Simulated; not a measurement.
# CH4BrGaS: a spread of methods and bases

Aim: run CH4BrGaS under a spread of inputs, and see what each costs and gives.

Program: an electronic-structure code, Gaussian basis. Level of theory: the settings change from run to run. These are calculated values, not measurements.

**1. The geometry**

The geometry comes from an earlier relaxation with PBE0-D4 in a triple-zeta def2 set; it is a stationary point, not always the lowest conformer.

8 atoms, charge 0, spin multiplicity 1.

Atoms are counted from 1 here; the program's logs count them from 0.

Bond lengths: C1–Ga2 1.949 Å, C1–H5 1.091 Å, C1–H6 1.090 Å, C1–H7 1.091 Å, Ga2–S3 2.195 Å, Ga2–Br4 2.301 Å, S3–H8 1.343 Å. Angles: Ga2–C1–H5 109.4°, Ga2–C1–H6 111.1°, Ga2–C1–H7 109.4°, H5–C1–H6 109.4°, H5–C1–H7 108.1°, H6–C1–H7 109.4°, C1–Ga2–S3 125.1°, C1–Ga2–Br4 120.0°, S3–Ga2–Br4 114.9°, Ga2–S3–H8 93.6°.

**2. SVWN5/6-31G***

This run has finite nuclei, relativity set to scalar.

File in.yaml:

```yaml
crystal:
  periodic: [false, false, false]
  atoms:
    - {symbol: C, position_ang: [-0.024706, 1.433844, -0.144869]}
    - {symbol: Ga, position_ang: [-0.049230, -0.514051, -0.080675]}
    - {symbol: S, position_ang: [0.653779, -1.731371, 1.604586]}
    - {symbol: Br, position_ang: [-0.861775, -1.713958, -1.868431]}
    - {symbol: H, position_ang: [-1.040834, 1.805154, -0.288782]}
    - {symbol: H, position_ang: [0.386620, 1.851821, 0.773825]}
    - {symbol: H, position_ang: [0.578339, 1.761209, -0.993587]}
    - {symbol: H, position_ang: [0.357806, -2.892648, 0.997924]}
basis:
  gaussian: {orbitals: "6-31G*", nuclear_model: gaussian}
hamiltonian: {xc: {name: SVWN5}, pseudopotentials: {relativity: scalar}}
```

Command:

```bash
dft run in.yaml --threads 4 --pin off --events-out ev --progress --plain --max-ram 10444MiB
```

The log of the run:

```text
Functional definition: SVWN5
  name "SVWN5"
  cite "Dirac, Proc. Camb. Phil. Soc. 26, 376 (1930) doi:10.1017/S0305004100016108"
  cite "Slater, Phys. Rev. 81, 385 (1951) doi:10.1103/PhysRev.81.385"
  cite "Vosko, Wilk & Nusair, Can. J. Phys. 58, 1200 (1980) doi:10.1139/p80-159"
  exchange = slater_x
  correlation = vwn5_c
1303 factors; their error is unknown
mean field evaluation 1: about -135236.5681 eV, gradient 6.4e1 eV
mean field evaluation 2: about -135221.4412 eV, gradient 9.6e1 eV
mean field evaluation 4: about -135244.6085 eV, gradient 6.4e0 eV
mean field evaluation 8: about -135244.6932 eV, gradient 2.0e-1 eV
mean field evaluation 16: about -135244.6507 eV, gradient 1.8e-4 eV
mean field -135244.65065257 eV, -4970.1492393651 hartree, gradient 6.5e-5 eV, S^2 0.000000; 0 other end points of the search recorded, 0 dependent functions left out
reference -135244.65069134 eV, -4970.1492407900 hartree; 46, 46 occupied and 66, 66 virtual orbitals, 1303 factors
Total energy: -135244.65069134 eV, -4970.1492407900 hartree
Relativity: scalar
```

Wall time 0.6 s (4 threads of Intel Xeon Platinum 8375C at 2.90GHz, shared host).

**3. r2SCAN50/aug-cc-pVDZ**

Options: charge +1, multiplicity 2, atoms shaken by 0.08 Å.

File in.yaml:

```yaml
crystal:
  periodic: [false, false, false]
  atoms:
    - {symbol: C, position_ang: [-0.086503, 1.522716, -0.173338]}
    - {symbol: Ga, position_ang: [-0.064866, -0.594740, -0.010633]}
    - {symbol: S, position_ang: [0.636321, -1.568704, 1.716034]}
    - {symbol: Br, position_ang: [-0.968972, -1.652236, -1.973050]}
    - {symbol: H, position_ang: [-0.972867, 1.740152, -0.367838]}
    - {symbol: H, position_ang: [0.373046, 1.842200, 0.740916]}
    - {symbol: H, position_ang: [0.707438, 1.776657, -0.926156]}
    - {symbol: H, position_ang: [0.390461, -2.804228, 0.982100]}
basis:
  gaussian: {orbitals: aug-cc-pVDZ}
total_charge: 1
magnetization: {spin_polarized: true, initial_magnetization: 1}
hamiltonian: {xc: {name: r2SCAN50}}
output: {forces: true}
```

Launched as before.

The log of the run:

```text
Functional definition: r2SCAN50
  name "r2SCAN50"
  cite "Bursch, Neugebauer, Ehlert & Grimme, J. Chem. Phys. 156, 134105 (2022) doi:10.1063/5.0086040"
  cite "Furness, Kaplan, Ning, Perdew & Sun, J. Phys. Chem. Lett. 11, 8208 (2020) doi:10.1021/acs.jpclett.0c02405"
  cite "Furness, Kaplan, Ning, Perdew & Sun, J. Phys. Chem. Lett. 11, 9248 (2020) doi:10.1021/acs.jpclett.0c03077"
  parent r2scan
  parameter a = 0.5
  parameter k0 = 0.174
  parameter k1 = 0.065
  parameter a1 = 4.9479
  exchange = (1 - a)*r2scan_x(k0 = k0, k1 = k1, a1 = a1) + a*exact_x
  correlation = r2scan_c
1657 factors; integrals over basis functions are off by at most 7.7e-4 eV
mean field evaluation 1: about -134339.5208 eV, gradient 4.0e1 eV
mean field evaluation 2: about -134334.8331 eV, gradient 4.4e1 eV
mean field evaluation 4: about -134347.9790 eV, gradient 3.8e0 eV
mean field evaluation 8: about -134348.1348 eV, gradient 7.1e-1 eV
mean field evaluation 16: about -134348.1367 eV, gradient 1.8e-1 eV
mean field evaluation 32: about -134348.6335 eV, gradient 2.2e0 eV
mean field -134348.67976928 eV, -4937.2229167152 hartree, gradient 1.0e-5 eV, S^2 0.778267; 6 other end points of the search recorded, 0 dependent functions left out
the calculation of the forces begins
reference -134348.67978967 eV, -4937.2229174645 hartree; 46, 45 occupied and 112, 113 virtual orbitals, 1657 factors
Total energy: -134348.67978967 eV, -4937.2229174645 hartree
Atom 0 at    -0.086503     1.522716    -0.173338 Å, force     9.845189    -0.867109     0.403974 eV/Å
Atom 1 at    -0.064866    -0.594740    -0.010633 Å, force    -0.835813    -0.796017    -1.865603 eV/Å
Atom 2 at     0.636321    -1.568704     1.716034 Å, force    -0.110526    -2.075239    -0.533309 eV/Å
Atom 3 at    -0.968972    -1.652236    -1.973050 Å, force     0.668160     1.110402     1.414102 eV/Å
Atom 4 at    -0.972867     1.740152    -0.367838 Å, force    -8.434390     1.921050    -1.850661 eV/Å
Atom 5 at     0.373046     1.842200     0.740916 Å, force    -0.368580    -0.339949     1.130514 eV/Å
Atom 6 at     0.707438     1.776657    -0.926156 Å, force    -1.184292    -0.706448     0.084175 eV/Å
Atom 7 at     0.390461    -2.804228     0.982100 Å, force     0.420251     1.753310     1.216808 eV/Å
Dipole moment:     0.255547     0.819363     0.396917 e Å
```

Wall time 19 s (4 threads of Intel Xeon Platinum 8375C at 2.90GHz, shared host); peak memory 0.86 GiB.

Largest force 9.892 eV/Å, ⟨S²⟩ 0.778.

**4. RPBE/STO-3G**

This run has multiplicity 3.

File in.yaml:

```yaml
crystal:
  periodic: [false, false, false]
  atoms:
    - {symbol: C, position_ang: [-0.024706, 1.433844, -0.144869]}
    - {symbol: Ga, position_ang: [-0.049230, -0.514051, -0.080675]}
    - {symbol: S, position_ang: [0.653779, -1.731371, 1.604586]}
    - {symbol: Br, position_ang: [-0.861775, -1.713958, -1.868431]}
    - {symbol: H, position_ang: [-1.040834, 1.805154, -0.288782]}
    - {symbol: H, position_ang: [0.386620, 1.851821, 0.773825]}
    - {symbol: H, position_ang: [0.578339, 1.761209, -0.993587]}
    - {symbol: H, position_ang: [0.357806, -2.892648, 0.997924]}
basis:
  gaussian: {orbitals: STO-3G}
magnetization: {spin_polarized: true, initial_magnetization: 2}
hamiltonian: {xc: {name: RPBE}}
```

The command is unchanged.

The log of the run:

```text
Functional definition: RPBE
  name "RPBE"
  cite "Hammer, Hansen & Nørskov, Phys. Rev. B 59, 7413 (1999) doi:10.1103/PhysRevB.59.7413"
  cite "Perdew, Burke & Ernzerhof, Phys. Rev. Lett. 77, 3865 (1996) doi:10.1103/PhysRevLett.77.3865"
  parameter kappa = 0.804
  parameter beta = 0.06672455060314922
  exchange = rpbe_x(kappa = kappa, mu = beta*pi^2/3)
  correlation = pbe_c(beta = beta)
582 factors; integrals over basis functions are off by at most 8.7e-5 eV
mean field evaluation 1: about -131724.8169 eV, gradient 2.0e2 eV
mean field evaluation 2: about -132615.2327 eV, gradient 5.7e1 eV
mean field evaluation 4: about -132517.7656 eV, gradient 2.0e2 eV
mean field evaluation 8: about -132647.6306 eV, gradient 9.2e1 eV
mean field evaluation 16: about -132839.8038 eV, gradient 1.6e0 eV
mean field evaluation 32: about -132841.7390 eV, gradient 2.4e-5 eV
mean field evaluation 64: about -132841.1082 eV, gradient 6.8e0 eV
mean field evaluation 96: about -132840.0538 eV, gradient 2.0e0 eV
mean field evaluation 128: about -132841.3635 eV, gradient 4.9e0 eV
mean field -132841.73898223 eV, -4881.8438642324 hartree, gradient 5.4e-6 eV, S^2 2.002776; 20 other end points of the search recorded, 0 dependent functions left out
reference -132841.73900462 eV, -4881.8438650549 hartree; 47, 45 occupied and 7, 9 virtual orbitals, 582 factors
Total energy: -132841.73900462 eV, -4881.8438650549 hartree
```

It took 4.7 s on 4 threads of Intel Xeon Platinum 8375C at 2.90GHz, shared host.

⟨S²⟩ 2.003.

**5. B97/6-31G**

This run has atoms shaken by 0.08 Å.

File in.yaml:

```yaml
crystal:
  periodic: [false, false, false]
  atoms:
    - {symbol: C, position_ang: [0.014939, 1.379888, -0.138224]}
    - {symbol: Ga, position_ang: [-0.050103, -0.521095, 0.038507]}
    - {symbol: S, position_ang: [0.596263, -1.708017, 1.564864]}
    - {symbol: Br, position_ang: [-0.989145, -1.811042, -1.923335]}
    - {symbol: H, position_ang: [-1.012212, 1.785537, -0.282022]}
    - {symbol: H, position_ang: [0.423965, 1.667385, 0.800417]}
    - {symbol: H, position_ang: [0.413197, 1.785669, -0.878408]}
    - {symbol: H, position_ang: [0.433566, -2.935693, 1.023182]}
basis:
  gaussian: {orbitals: 6-31G}
hamiltonian: {xc: {name: B97}}
output: {forces: true}
```

Launched as before.

The log of the run:

```text
Functional definition: B97
  name "B97"
  cite "Becke, J. Chem. Phys. 107, 8554 (1997) doi:10.1063/1.475007"
  parameter cx = 0.1943
  parameter cx0 = 0.8094
  parameter cx1 = 0.5073
  parameter cx2 = 0.7481
  parameter css0 = 0.1737
  parameter css1 = 2.3487
  parameter css2 = -2.4868
  parameter cos0 = 0.9454
  parameter cos1 = 0.7471
  parameter cos2 = -4.5961
  exchange = spin_sum(e_x_unif_s*poly(b97_u_x, cx0, cx1, cx2)) + cx*exact_x
  correlation = spin_sum(e_c_pw_same_spin*poly(b97_u_same, css0, css1, css2))
      + integral(e_c_pw_opposite_spin*poly(b97_u_opposite, cos0, cos1, cos2))
913 factors; integrals over basis functions are off by at most 4.8e-4 eV
mean field evaluation 1: about -134329.2223 eV, gradient 5.0e1 eV
mean field evaluation 2: about -134326.2531 eV, gradient 5.9e1 eV
mean field evaluation 4: about -134335.2513 eV, gradient 2.0e0 eV
mean field evaluation 8: about -134335.2944 eV, gradient 1.4e-1 eV
mean field evaluation 16: about -134335.2944 eV, gradient 2.0e-5 eV
mean field -134335.29442685 eV, -4936.7310144537 hartree, gradient 2.0e-5 eV, S^2 0.000000; 0 other end points of the search recorded, 0 dependent functions left out
the calculation of the forces begins
reference -134335.29445400 eV, -4936.7310154517 hartree; 46, 46 occupied and 42, 42 virtual orbitals, 913 factors
Total energy: -134335.29445400 eV, -4936.7310154517 hartree
Atom 0 at     0.014939     1.379888    -0.138224 Å, force    -5.204823    -3.297155     5.799056 eV/Å
Atom 1 at    -0.050103    -0.521095     0.038507 Å, force    -1.553129     1.284427    -4.288749 eV/Å
Atom 2 at     0.596263    -1.708017     1.564864 Å, force     1.331870    -1.696790     3.173373 eV/Å
Atom 3 at    -0.989145    -1.811042    -1.923335 Å, force     0.341499     0.465597     0.755149 eV/Å
Atom 4 at    -1.012212     1.785537    -0.282022 Å, force     0.054870    -0.405152     0.809644 eV/Å
Atom 5 at     0.423965     1.667385     0.800417 Å, force     0.371632     1.006944     0.858480 eV/Å
Atom 6 at     0.413197     1.785669    -0.878408 Å, force     4.777177     3.192095    -6.922154 eV/Å
Atom 7 at     0.433566    -2.935693     1.023182 Å, force    -0.119095    -0.549967    -0.184800 eV/Å
Dipole moment:     0.196174     0.434999     0.399902 e Å
```

Run time: 2.6 s. Hardware: 4 threads of Intel Xeon Platinum 8375C at 2.90GHz, shared host.

Largest force 8.996 eV/Å, dipole 2.99 D.

**6. B3LYP/ANO-RCC-VTZP**

This run has charge +1, multiplicity 2, atoms shaken by 0.15 Å, high accuracy, the search for lower states set to full.

File in.yaml:

```yaml
crystal:
  periodic: [false, false, false]
  atoms:
    - {symbol: C, position_ang: [0.051624, 1.562630, -0.193861]}
    - {symbol: Ga, position_ang: [-0.184246, -0.547552, -0.255360]}
    - {symbol: S, position_ang: [0.557826, -1.571246, 1.667127]}
    - {symbol: Br, position_ang: [-0.770598, -1.875374, -1.918463]}
    - {symbol: H, position_ang: [-1.072406, 1.954548, -0.162117]}
    - {symbol: H, position_ang: [0.377360, 1.961999, 0.292066]}
    - {symbol: H, position_ang: [0.900641, 1.605175, -1.104215]}
    - {symbol: H, position_ang: [0.349631, -2.915854, 0.929338]}
basis:
  gaussian: {orbitals: ANO-RCC-VTZP}
total_charge: 1
magnetization: {spin_polarized: true, initial_magnetization: 1}
hamiltonian: {xc: {name: B3LYP}}
accuracy: high
scf: {lower_state_search: full}
output: {forces: true}
```

Launched as before.

The log of the run:

```text
Functional definition: B3LYP
  name "B3LYP"
  cite "Stephens, Devlin, Chabalowski & Frisch, J. Phys. Chem. 98, 11623 (1994) doi:10.1021/j100096a001"
  cite "Becke, Phys. Rev. A 38, 3098 (1988) doi:10.1103/PhysRevA.38.3098"
  cite "Lee, Yang & Parr, Phys. Rev. B 37, 785 (1988) doi:10.1103/PhysRevB.37.785"
  cite "Vosko, Wilk & Nusair, Can. J. Phys. 58, 1200 (1980) doi:10.1139/p80-159"
  parameter a0 = 0.2
  parameter ax = 0.72
  parameter ac = 0.81
  exchange = (1 - a0 - ax)*slater_x + ax*b88_x + a0*exact_x
  correlation = (1 - ac)*vwn_rpa_c + ac*lyp_c
3761 factors; integrals over basis functions are off by at most 4.3e-9 eV
mean field evaluation 1: about -135756.1425 eV, gradient 6.4e1 eV
mean field evaluation 2: about -135756.2955 eV, gradient 6.3e1 eV
mean field evaluation 4: about -135767.5629 eV, gradient 3.1e1 eV
mean field evaluation 8: about -135774.5937 eV, gradient 1.8e0 eV
mean field evaluation 16: about -135774.6481 eV, gradient 3.1e-1 eV
mean field evaluation 32: about -135774.6501 eV, gradient 3.5e-5 eV
mean field evaluation 64: about -135753.3172 eV, gradient 5.2e1 eV
mean field evaluation 96: about -135774.5409 eV, gradient 3.2e-1 eV
mean field evaluation 128: about -135774.6501 eV, gradient 3.9e-3 eV
mean field evaluation 160: about -135774.5515 eV, gradient 4.8e-1 eV
mean field evaluation 192: about -135774.6501 eV, gradient 7.8e-5 eV
mean field -135774.65009624 eV, -4989.6263596735 hartree, gradient 8.6e-8 eV, S^2 0.762652; 8 other end points of the search recorded, 0 dependent functions left out
the calculation of the forces begins
reference -135774.65014897 eV, -4989.6263616114 hartree; 46, 45 occupied and 160, 161 virtual orbitals, 3761 factors
Total energy: -135774.65014897 eV, -4989.6263616114 hartree
Relativity: scalar
Atom 0 at     0.051624     1.562630    -0.193861 Å, force   -19.763757   -23.818363   -32.223042 eV/Å
Atom 1 at    -0.184246    -0.547552    -0.255360 Å, force     0.247281     1.712169     0.704327 eV/Å
Atom 2 at     0.557826    -1.571246     1.667127 Å, force    -0.535429    -2.723396    -1.316685 eV/Å
Atom 3 at    -0.770598    -1.875374    -1.918463 Å, force    -0.184529    -0.198479    -0.397562 eV/Å
Atom 4 at    -1.072406     1.954548    -0.162117 Å, force     2.206537    -1.011166    -1.215273 eV/Å
Atom 5 at     0.377360     1.961999     0.292066 Å, force    20.482264    23.490104    31.447118 eV/Å
Atom 6 at     0.900641     1.605175    -1.104215 Å, force    -3.063181     0.074267     1.462979 eV/Å
Atom 7 at     0.349631    -2.915854     0.929338 Å, force     0.610814     2.474864     1.538137 eV/Å
Dipole moment:     0.221133     0.453008     0.643358 e Å
```

It took 3.9 min on 4 threads of Intel Xeon Platinum 8375C at 2.90GHz, shared host; peak memory 2 GiB.

Largest force 44.679 eV/Å, ⟨S²⟩ 0.763.

**7. rPW86-PBE/STO-3G**

Set apart from the defaults: atoms shaken by 0.08 Å, rVV10 dispersion.

File in.yaml:

```yaml
crystal:
  periodic: [false, false, false]
  atoms:
    - {symbol: C, position_ang: [-0.079000, 1.488236, -0.158731]}
    - {symbol: Ga, position_ang: [-0.147894, -0.497825, -0.000225]}
    - {symbol: S, position_ang: [0.782557, -1.601354, 1.459657]}
    - {symbol: Br, position_ang: [-0.864344, -1.633814, -1.887289]}
    - {symbol: H, position_ang: [-0.962881, 1.682419, -0.343908]}
    - {symbol: H, position_ang: [0.331769, 1.749255, 0.741493]}
    - {symbol: H, position_ang: [0.639816, 1.710981, -0.827938]}
    - {symbol: H, position_ang: [0.240805, -2.931762, 1.035342]}
basis:
  gaussian: {orbitals: STO-3G}
hamiltonian: {xc: {name: rPW86-PBE}, dispersion: rvv10}
output: {forces: true}
```

Launched as before.

The log of the run:

```text
Functional definition: rPW86-PBE+rVV10
  name "rPW86-PBE+rVV10"
  cite "Murray, Lee & Langreth, J. Chem. Theory Comput. 5, 2754 (2009) doi:10.1021/ct900365q"
  cite "Perdew, Burke & Ernzerhof, Phys. Rev. Lett. 77, 3865 (1996) doi:10.1103/PhysRevLett.77.3865"
  cite "Vydrov & Van Voorhis, J. Chem. Phys. 133, 244103 (2010) doi:10.1063/1.3521275"
  cite "Sabatini, Gorni & de Gironcoli, Phys. Rev. B 87, 041108(R) (2013) doi:10.1103/PhysRevB.87.041108"
  parent "pbe"
  exchange = rpw86_x
  correlation = pbe_c + rvv10(6.3, 0.0093)
583 factors; integrals over basis functions are off by at most 5.3e-5 eV
mean field evaluation 1: about -131834.0710 eV, gradient 2.9e2 eV
mean field evaluation 2: about -132656.5760 eV, gradient 1.0e2 eV
mean field evaluation 4: about -132754.5652 eV, gradient 1.1e2 eV
mean field evaluation 8: about -132754.5653 eV, gradient 1.1e2 eV
mean field evaluation 16: about -132892.6542 eV, gradient 8.0e-1 eV
mean field evaluation 32: about -132890.3564 eV, gradient 1.1e1 eV
mean field -132892.53997704 eV, -4883.7107663575 hartree, gradient 2.5e-5 eV, S^2 0.000000; 4 other end points of the search recorded, 0 dependent functions left out
the calculation of the forces begins
reference -132892.54004910 eV, -4883.7107690054 hartree; 46, 46 occupied and 8, 8 virtual orbitals, 583 factors
Total energy: -132892.54004910 eV, -4883.7107690054 hartree
Atom 0 at    -0.079000     1.488236    -0.158731 Å, force     6.983286    -8.560165     2.695904 eV/Å
Atom 1 at    -0.147894    -0.497825    -0.000225 Å, force     0.700994     0.536414    -0.355401 eV/Å
Atom 2 at     0.782557    -1.601354     1.459657 Å, force    -1.768501    -1.144940    -1.790355 eV/Å
Atom 3 at    -0.864344    -1.633814    -1.887289 Å, force     0.392885     0.830449     1.282705 eV/Å
Atom 4 at    -0.962881     1.682419    -0.343908 Å, force   -10.319492     3.693873    -2.190209 eV/Å
Atom 5 at     0.331769     1.749255     0.741493 Å, force     0.468022     1.686356     3.357797 eV/Å
Atom 6 at     0.639816     1.710981    -0.827938 Å, force     2.569999     1.348072    -3.725131 eV/Å
Atom 7 at     0.240805    -2.931762     1.035342 Å, force     0.972807     1.609940     0.724691 eV/Å
Dipole moment:     0.157287    -0.114210     0.276537 e Å
```

Run time: 2.9 s. Hardware: 4 threads of Intel Xeon Platinum 8375C at 2.90GHz, shared host.

Largest force 11.371 eV/Å, dipole 1.62 D.

**8. B3LYP5/def2-SVP**

Set apart from the defaults: the search for lower states set to off.

File in.yaml:

```yaml
crystal:
  periodic: [false, false, false]
  atoms:
    - {symbol: C, position_ang: [-0.024706, 1.433844, -0.144869]}
    - {symbol: Ga, position_ang: [-0.049230, -0.514051, -0.080675]}
    - {symbol: S, position_ang: [0.653779, -1.731371, 1.604586]}
    - {symbol: Br, position_ang: [-0.861775, -1.713958, -1.868431]}
    - {symbol: H, position_ang: [-1.040834, 1.805154, -0.288782]}
    - {symbol: H, position_ang: [0.386620, 1.851821, 0.773825]}
    - {symbol: H, position_ang: [0.578339, 1.761209, -0.993587]}
    - {symbol: H, position_ang: [0.357806, -2.892648, 0.997924]}
basis:
  gaussian: {orbitals: def2-SVP}
hamiltonian: {xc: {name: B3LYP5}}
scf: {lower_state_search: off}
output: {forces: true}
```

Launched as before.

The log of the run:

```text
Functional definition: B3LYP5
  name "B3LYP5"
  cite "Stephens, Devlin, Chabalowski & Frisch, J. Phys. Chem. 98, 11623 (1994) doi:10.1021/j100096a001"
  cite "Becke, Phys. Rev. A 38, 3098 (1988) doi:10.1103/PhysRevA.38.3098"
  cite "Lee, Yang & Parr, Phys. Rev. B 37, 785 (1988) doi:10.1103/PhysRevB.37.785"
  cite "Vosko, Wilk & Nusair, Can. J. Phys. 58, 1200 (1980) doi:10.1139/p80-159"
  parameter a0 = 0.2
  parameter ax = 0.72
  parameter ac = 0.81
  exchange = (1 - a0 - ax)*slater_x + ax*b88_x + a0*exact_x
  correlation = (1 - ac)*vwn5_c + ac*lyp_c
these checks for a lower state are left out or cut short: stability, starts, cluster_reference, orbital_swaps, neighbouring_geometries, increment
1138 factors; integrals over basis functions are off by at most 1.1e-3 eV
mean field evaluation 1: about -134331.8157 eV, gradient 5.4e1 eV
mean field evaluation 2: about -134326.4024 eV, gradient 6.9e1 eV
mean field evaluation 4: about -134338.2285 eV, gradient 2.2e0 eV
mean field evaluation 8: about -134338.2776 eV, gradient 1.0e-1 eV
mean field evaluation 16: about -134338.2776 eV, gradient 3.9e-5 eV
mean field -134338.27763783 eV, -4936.8406454352 hartree, gradient 5.7e-6 eV, S^2 0.000000; 0 other end points of the search recorded, 0 dependent functions left out
the calculation of the forces begins
reference -134338.27788645 eV, -4936.8406545718 hartree; 46, 46 occupied and 70, 70 virtual orbitals, 1138 factors
Total energy: -134338.27788645 eV, -4936.8406545718 hartree
Atom 0 at    -0.024706     1.433844    -0.144869 Å, force     0.007266    -0.080903     0.019664 eV/Å
Atom 1 at    -0.049230    -0.514051    -0.080675 Å, force    -0.000778     0.094556    -0.007266 eV/Å
Atom 2 at     0.653779    -1.731371     1.604586 Å, force     0.163495     0.050540     0.371557 eV/Å
Atom 3 at    -0.861775    -1.713958    -1.868431 Å, force    -0.127963    -0.173550    -0.282392 eV/Å
Atom 4 at    -1.040834     1.805154    -0.288782 Å, force    -0.314029     0.118180    -0.039950 eV/Å
Atom 5 at     0.386620     1.851821     0.773825 Å, force     0.127790     0.143386     0.285011 eV/Å
Atom 6 at     0.578339     1.761209    -0.993587 Å, force     0.189376     0.104682    -0.258938 eV/Å
Atom 7 at     0.357806    -2.892648     0.997924 Å, force    -0.045158    -0.256892    -0.087687 eV/Å
Dipole moment:     0.047253     0.280624     0.090929 e Å
Checks for a lower state left out: stability, starts, cluster_reference, orbital_swaps, neighbouring_geometries, increment
```

Wall time 1.2 s (4 threads of Intel Xeon Platinum 8375C at 2.90GHz, shared host).

Largest force 0.409 eV/Å, dipole 1.43 D.

(Part 1 of 2 ends here.)
